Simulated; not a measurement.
**Molecular dynamics of Rb₅V₄Br₁₈**

Input:

```yaml
accuracy: low
crystal:
  lattice:
    - [3.804363, -6.588002, 0.0]
    - [3.804363, 6.588002, 0.0]
    - [0.0, 0.0, 19.125812]
  atoms:
    - { symbol: Rb, position: [0.64777672, 0.3347997, 0.07247322] }
    - { symbol: Rb, position: [0.39240296, 0.67165679, 0.56387719] }
    - { symbol: Rb, position: [0.31817498, 0.63861366, 0.95299878] }
    - { symbol: Rb, position: [0.63864649, 0.41392791, 0.40494842] }
    - { symbol: Rb, position: [1.06593432, -0.01556999, 0.73148691] }
    - { symbol: V, position: [0.31573209, 0.70158593, 0.18042567] }
    - { symbol: V, position: [0.67573966, 0.25377689, 0.82173689] }
    - { symbol: V, position: [0.28944952, 0.75697356, 0.32149229] }
    - { symbol: V, position: [0.69699573, 0.27281406, 0.68604066] }
    - { symbol: Br, position: [0.8703944, 0.60685489, 0.89531823] }
    - { symbol: Br, position: [0.1586433, 0.83965548, 0.09225658] }
    - { symbol: Br, position: [0.61302825, 0.82686169, 0.10643406] }
    - { symbol: Br, position: [0.82910617, 0.08141603, 0.88134624] }
    - { symbol: Br, position: [0.38057342, 0.10236273, 0.90456728] }
    - { symbol: Br, position: [0.13413834, 0.46389116, 0.41178836] }
    - { symbol: Br, position: [0.00397799, 0.55233486, 0.24471347] }
    - { symbol: Br, position: [0.63127182, 0.95215325, 0.40049532] }
    - { symbol: Br, position: [0.86482758, 0.59425186, 0.61406414] }
    - { symbol: Br, position: [0.14753441, 0.34865509, 0.11923687] }
    - { symbol: Br, position: [0.46632099, 1.02648339, 0.24301113] }
    - { symbol: Br, position: [0.54206852, 0.44490309, 0.76068905] }
    - { symbol: Br, position: [0.46939923, 0.58011929, 0.26718491] }
    - { symbol: Br, position: [0.11192163, 0.89962091, 0.36685047] }
    - { symbol: Br, position: [0.3766828, 0.13233122, 0.59906129] }
    - { symbol: Br, position: [1.01388286, 0.46328001, 0.76051746] }
    - { symbol: Br, position: [0.50204539, -0.08417365, 0.75068451] }
    - { symbol: Br, position: [0.83072927, 0.13222845, 0.60189498] }
basis:
  ecutwfc: 420.0
kpoints:
  mp_grid: { grid: [2, 2, 1] }
hamiltonian:
  xc: pbe
  dispersion: d3bj
scf:
  occupations: { method: fermi_dirac, width: 0.05 }
  lower_state_search: "off"
md:
  timestep: 4.5
  n_steps: 400
  ensemble: nvt_langevin
  temperature: 650.0
  initial_velocities: maxwell_boltzmann
  seed: 373683
  friction: 0.005
```

Command:

```bash
$ dft run input.yaml --threads 4 --pin off --max-ram 10240MiB --backend cpu --events-out ev --progress --plain --runs-dir out
```

It goes on from the last frame of an earlier run, with new velocities.

Output, in part (step lines):

```
md step     0: t =     0.00 fs  T =   625.9 K  F+E_penalty+E_count = -78119.51819912 eV  E_kin = 2.184494 eV  (14 SCF iters)
[... lines left out ...]
```

The steps, from the saved trajectory:

```tsv
time (fs)	T (K)	potential energy less start (eV)
0	626	0.000
58.5	612	0.241
117	565	0.363
175.5	547	0.543
234	600	0.226
292.5	511	0.508
351	539	0.463
409.5	632	0.189
468	543	0.604
526.5	548	0.677
585	496	0.715
643.5	578	0.513
702	612	0.938
760.5	621	0.768
819	723	0.302
877.5	632	0.835
936	813	1.079
994.5	729	1.169
1053	612	1.245
1111.5	659	0.405
1170	627	0.381
1228.5	580	0.606
1287	552	0.907
1345.5	747	0.869
1404	651	0.778
1462.5	660	0.607
1521	491	0.826
1579.5	438	0.761
1638	653	0.404
1696.5	549	0.514
1755	571	0.093
```

The run went to its last step. A run of 1.8 ps of so small a system gives no equilibrium averages. Limits of this set-up: coarse k mesh, odd electron count without spin, magnetic elements without spin, a small cell, in which the defect meets its images, low accuracy level.

Mean squared displacements from the first frame to the last, about the centre of mass: Rb 0.49 Å², V 0.35 Å², Br 0.54 Å².

Last frame:

```xyz
27
Lattice="3.8044 -6.5880 0.0000 3.8044 6.5880 0.0000 0.0000 0.0000 19.1258" Properties=species:S:1:pos:R:3
Rb 3.467 -1.589 1.925
Rb 3.901 2.670 11.323
Rb 3.749 2.197 18.246
Rb 2.885 -1.548 9.015
Rb 3.582 -6.627 14.736
V 3.083 3.411 3.792
V 3.653 -2.162 16.027
V 3.005 3.188 6.545
V 3.549 -1.776 13.465
Br 5.524 -1.457 17.719
Br 3.038 5.242 2.233
Br 5.055 2.445 2.583
Br 3.645 -4.409 17.398
Br 2.092 -0.969 17.729
Br 1.414 1.640 7.993
Br 1.196 3.800 5.136
Br 4.953 2.131 8.103
Br 5.127 -0.440 12.012
Br 1.715 1.921 2.442
Br 4.703 4.518 5.339
Br 3.823 0.036 15.033
Br 3.357 1.166 5.102
Br 2.518 4.767 8.290
Br 1.751 -0.383 12.010
Br 5.398 -3.272 14.631
Br 1.683 -3.346 14.581
Br 3.462 -3.582 11.661
```

The run took 32 min on 4 threads of Intel(R) Xeon(R) Platinum 8488C (Sapphire Rapids), with other jobs on the host, peak memory 3.1 GiB.
